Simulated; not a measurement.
# Te2Mo: rattled cells, part 2 of 2

Aim: for Te2Mo, compute energies and forces of randomly disturbed cells.

DFT LDA, scalar-relativistic, plane waves, PAW. Earlier steps stand in the parts before.

### Step 8. At rms move = 0.117 Å

File input.yaml:

```yaml
crystal:
  lattice:
    - [3.5059039229, 0.0413471695, -0.1743559757]
    - [-1.7171442623, 2.5747624659, 0.0421411799]
    - [-0.8582090999, -0.2559724639, 15.8561427123]
  atoms:
    - { symbol: Te, position: [0.3155811792, 0.6748720572, 0.8972881228] }
    - { symbol: Te, position: [0.3649419999, 0.7006113227, 0.1003270144] }
    - { symbol: Mo, position: [-0.0138565124, -0.0421500465, 0.0023848627] }
basis:
  ecutwfc: 420
kpoints:
  mp_grid: { grid: [12, 12, 2] }
hamiltonian:
  xc: lda
scf:
  occupations: { method: gaussian, width: 0.05 }
output:
  forces: true
  stress: true
  eigenvalues: true
```

On the command line:

```
dft run input.yaml --threads 2 --pin off --max-ram 5120MiB --backend cpu --events-out ev --progress --plain --runs-dir out
```

What it wrote, cut to the lines that bear on the results:

```text
[...]
SCF converged after 8 iterations
Free energy (F): -18495.528642 eV
[...]
E sigma→0 (E₀):  -18495.528642 eV
Fermi energy:    4.360667 eV
[...]
--- Forces (eV/Å), atoms counted from 1 ---
  atom   1  Te    -1.01230243    -0.73313136    -4.32012598
  atom   2  Te     3.04341063    -0.17517813     7.33662609
  atom   3  Mo    -2.03111288     0.90830375    -3.01661135
[...]
--- Stress (GPa, compression-positive) ---
       17.882222      -2.502931       6.278721
       -2.502931      18.199706       0.875328
        6.278721       0.875328      20.323668
  P = ⅓ Tr σ = 18.8019 GPa (188.019 kbar)
--- Band table (eV; the first three rows and the last of 148) ---
  k-point 0: bands = ["-56.3456", "-33.0922", "-33.0322", "-33.0069", "-32.9468", "-32.9332", "-32.9189", "-32.9095", "-32.8367", "-32.8081", "-32.7915", "-30.8957", "-30.4860", "-30.2897", "-10.7746", "-9.0883", "-2.6996", "0.4594", "1.6260", "1.6841", "2.2499", "3.0558", "3.2106", [...]
[...]
```

Wall time 14 s (2 threads of Intel Xeon 6975P-C (Granite Rapids), shared host); peak memory 0.73 GiB.

### Step 9. Point rms move = 0.135 Å

File input.yaml:

```yaml
crystal:
  lattice:
    - [3.560232814, 0.0, 0.0]
    - [-1.780116407, 3.0832520603, 0.0]
    - [0.0, 0.0, 17.52405782]
  atoms:
    - { symbol: Te, position: [0.3221089277, 0.6241354288, 0.8920232255] }
    - { symbol: Te, position: [0.3518854459, 0.7122058449, 0.1055357749] }
    - { symbol: Mo, position: [-0.007327707, -0.0030079403, 0.0024409997] }
basis:
  ecutwfc: 420
kpoints:
  mp_grid: { grid: [12, 12, 2] }
hamiltonian:
  xc: lda
scf:
  occupations: { method: gaussian, width: 0.05 }
output:
  forces: true
  stress: true
  eigenvalues: true
```

On the command line:

```
dft run input.yaml --threads 2 --pin off --max-ram 5120MiB --backend cpu --events-out ev --progress --plain --runs-dir out
```

What it wrote, cut to the lines that bear on the results:

```text
Warning: RAYON_NUM_THREADS=2 ignored (pool sized by the plan → 2); use --threads N
[...]
[... 4 set-up lines as earlier in the session ...]
[...]
Crystal: 3 atoms, lattice volume = 192.363 Å³
Basis set: ecut = 420 eV, 3701 PW (Γ)
Bands: 28, of which v1, the nominal top of the filled ones, is band 23 counted from 1 (22 counted from 0)
[... 2 set-up lines as earlier in the session ...]
k-points: 148 of 288 (time reversal used)
[...]
SCF iter   1: F=—  HF=-18497.628550 eV  |F-HF|=—  |Δ(HF+E_count)|=         —  Δρ=4.93e-3  dr2=3.38e-2  ethr=1.77e-3  ⟨swp⟩=9.7  Hψ=21184  notcnv=0
[...]
SCF iter   9: F=-18497.624215 eV  HF=-18497.624215 eV  |F-HF|=8.48e-10  |Δ(HF+E_count)|=   6.20e-8  Δρ=1.30e-6  dr2=8.92e-9  ethr=2.17e-10  ⟨swp⟩=6.4  Hψ=15269  notcnv=0
[...]
SCF converged after 9 iterations
Free energy (F): -18497.624215 eV
[...]
E sigma→0 (E₀):  -18497.624215 eV
Fermi energy:    2.143013 eV
[...]
--- Forces (eV/Å), atoms counted from 1 ---
  atom   1  Te    -0.21224510     0.54155427     1.73979587
  atom   2  Te    -0.05672749    -0.76225365    -0.66017963
  atom   3  Mo     0.26897212     0.22070183    -1.07964487
[...]
--- Stress (GPa, compression-positive) ---
       -2.669981       0.063700       0.256698
        0.063700      -3.131876      -2.019784
        0.256698      -2.019784      -3.797128
  P = ⅓ Tr σ = -3.1997 GPa (-31.997 kbar)
--- Band table (eV; the first three rows and the last of 148) ---
  k-point 0: bands = ["-59.0021", "-34.8067", "-34.8047", "-34.7782", "-34.7732", "-34.7500", "-34.7459", "-34.7328", "-34.7133", "-34.7065", "-34.6841", "-33.1941", "-33.0475", "-33.0437", "-10.8617", "-10.0851", "-3.2039", "-0.3814", "0.1213", "0.2393", "0.7726", "0.8800", "1.1877", [...]
[...]
```

Run time: 17 s. Hardware: 2 threads of Intel Xeon 6975P-C (Granite Rapids), shared host; peak memory 0.85 GiB.

### Step 10. rms move = 0.202 Å

File input.yaml:

```yaml
crystal:
  lattice:
    - [3.5683704086, -0.050374839, 0.0238865738]
    - [-1.8278110946, 3.1093353387, -0.0329114783]
    - [0.1175736874, -0.1191754005, 18.2295389017]
  atoms:
    - { symbol: Te, position: [0.2943973904, 0.626344412, 0.8843861787] }
    - { symbol: Te, position: [0.3436716897, 0.6658227732, 0.1084078417] }
    - { symbol: Mo, position: [0.0285975866, 0.0411661481, 0.0072059796] }
basis:
  ecutwfc: 420
kpoints:
  mp_grid: { grid: [12, 12, 2] }
hamiltonian:
  xc: lda
scf:
  occupations: { method: gaussian, width: 0.05 }
output:
  forces: true
  stress: true
  eigenvalues: true
```

On the command line:

```
dft run input.yaml --threads 2 --pin off --max-ram 5120MiB --backend cpu --events-out ev --progress --plain --runs-dir out
```

What it wrote, cut to the lines that bear on the results:

```text
[...]
SCF converged after 8 iterations
Free energy (F): -18496.701590 eV
[...]
E sigma→0 (E₀):  -18496.701455 eV
Entropy (-TS):   -0.000271 eV (-0.090 meV/atom)
Fermi energy:    1.920229 eV
[...]
--- Forces (eV/Å), atoms counted from 1 ---
  atom   1  Te     0.19600837     0.46769968     3.04511533
  atom   2  Te    -0.12250060     0.83983351    -1.32792294
  atom   3  Mo    -0.07349608    -1.30753894    -1.71755899
[...]
--- Stress (GPa, compression-positive) ---
       -4.099426       0.549963      -0.561661
        0.549963      -3.728642       0.429955
       -0.561661       0.429955      -7.409185
  P = ⅓ Tr σ = -5.0791 GPa (-50.791 kbar)
--- Band table (eV; the first three rows and the last of 148) ---
[...]
```

Wall time 18 s (2 threads of Intel Xeon 6975P-C (Granite Rapids), shared host); peak memory 0.87 GiB.

### Step 11. rms move = 0.204 Å

File input.yaml:

```yaml
crystal:
  lattice:
    - [3.5647507477, -0.0154244482, -0.0209874545]
    - [-1.7957333379, 3.1046397268, -0.0011168618]
    - [-0.1033037404, -0.0659902694, 17.3016318289]
  atoms:
    - { symbol: Te, position: [0.3671585016, 0.7430726985, 0.9049793876] }
    - { symbol: Te, position: [0.33183925, 0.635374459, 0.1033077838] }
    - { symbol: Mo, position: [-0.0323310849, -0.0451138242, -0.0082871713] }
basis:
  ecutwfc: 420
kpoints:
  mp_grid: { grid: [12, 12, 2] }
hamiltonian:
  xc: lda
scf:
  occupations: { method: gaussian, width: 0.05 }
output:
  forces: true
  stress: true
  eigenvalues: true
```

On the command line:

```
dft run input.yaml --threads 2 --pin off --max-ram 5120MiB --backend cpu --events-out ev --progress --plain --runs-dir out
```

What it wrote, cut to the lines that bear on the results:

```text
Warning: RAYON_NUM_THREADS=2 ignored (pool sized by the plan → 2); use --threads N
[...]
[... 4 set-up lines as earlier in the session ...]
[...]
Crystal: 3 atoms, lattice volume = 190.993 Å³
Basis set: ecut = 420 eV, 3667 PW (Γ)
Bands: 28, of which v1, the nominal top of the filled ones, is band 23 counted from 1 (22 counted from 0)
[... 2 set-up lines as earlier in the session ...]
k-points: 148 of 288 (time reversal used)
[...]
SCF iter   1: F=—  HF=-18496.600893 eV  |F-HF|=—  |Δ(HF+E_count)|=         —  Δρ=4.87e-3  dr2=1.10e-1  ethr=1.77e-3  ⟨swp⟩=9.5  Hψ=21723  notcnv=0
[...]
SCF iter   9: F=-18496.586606 eV  HF=-18496.586606 eV  |F-HF|=2.89e-9  |Δ(HF+E_count)|=   1.21e-7  Δρ=1.52e-6  dr2=5.53e-9  ethr=2.17e-10  ⟨swp⟩=12.0  Hψ=18213  notcnv=0
[...]
SCF converged after 9 iterations
Free energy (F): -18496.586606 eV
[...]
E sigma→0 (E₀):  -18496.586606 eV
Fermi energy:    2.100284 eV
[...]
--- Forces (eV/Å), atoms counted from 1 ---
  atom   1  Te    -0.86302245    -3.09619942    -5.18844194
  atom   2  Te    -0.23764337    -0.34784246    -1.18475453
  atom   3  Mo     1.10067035     3.44404468     6.37320998
[...]
--- Stress (GPa, compression-positive) ---
        4.633573       0.506776       0.672179
        0.506776      -2.397482       3.340094
        0.672179       3.340094       4.594671
  P = ⅓ Tr σ = 2.2769 GPa (22.769 kbar)
--- Band table (eV; the first three rows and the last of 148) ---
[...]
```

It took 16 s on 2 threads of Intel Xeon 6975P-C (Granite Rapids), shared host; peak memory 0.83 GiB.

### Step 12. Results of the scan

Collected from the runs (energy zero: the undisturbed cell):

```tsv
rms move (Å)	ΔE (meV/atom)	largest force (eV/Å)	shortest distance (Å)	pressure (GPa)	gap on the mesh (eV)
0.000	0.0	0.42	2.73	-1.8	1.04
0.052	530.8	6.79	2.40	11.9	0.68
0.117	792.2	7.94	2.34	18.8	0.65
0.135	93.7	1.83	2.68	-3.2	1.05
0.202	401.2	3.09	2.65	-5.1	0.09
0.204	439.5	7.33	2.39	2.3	0.35
0.213	547.1	7.67	2.39	3.0	0.00
0.232	559.2	7.03	2.38	1.0	0.11
0.377	1668.3	12.21	2.18	9.4	0.00
```

Where the gap reads zero, the mesh chosen for the insulator is on the coarse side.

### Step 13. Summary of results

The summary covers parts 1 to 2.

| quantity | value |
| --- | --- |
| costliest cell | 1668.3 meV/atom at an rms move of 0.377 Å |

In words: The cost runs from 93.7 to 1668.3 meV/atom. Energy over the square of the rms move lies between 5.1 and 196.3 eV/Å² per atom; a harmonic solid under isotropic random moves would keep it roughly constant, while strain and close contacts change it. The gap on the mesh, 1.04 eV at the start, reads zero at rms move = 0.213. These runs have no spin-orbit coupling; with Te it would split and shift bands. The cell holds empty space of several Å, a single layer or slab in vacuum, so volume, pressure and the long edge depend on that space.
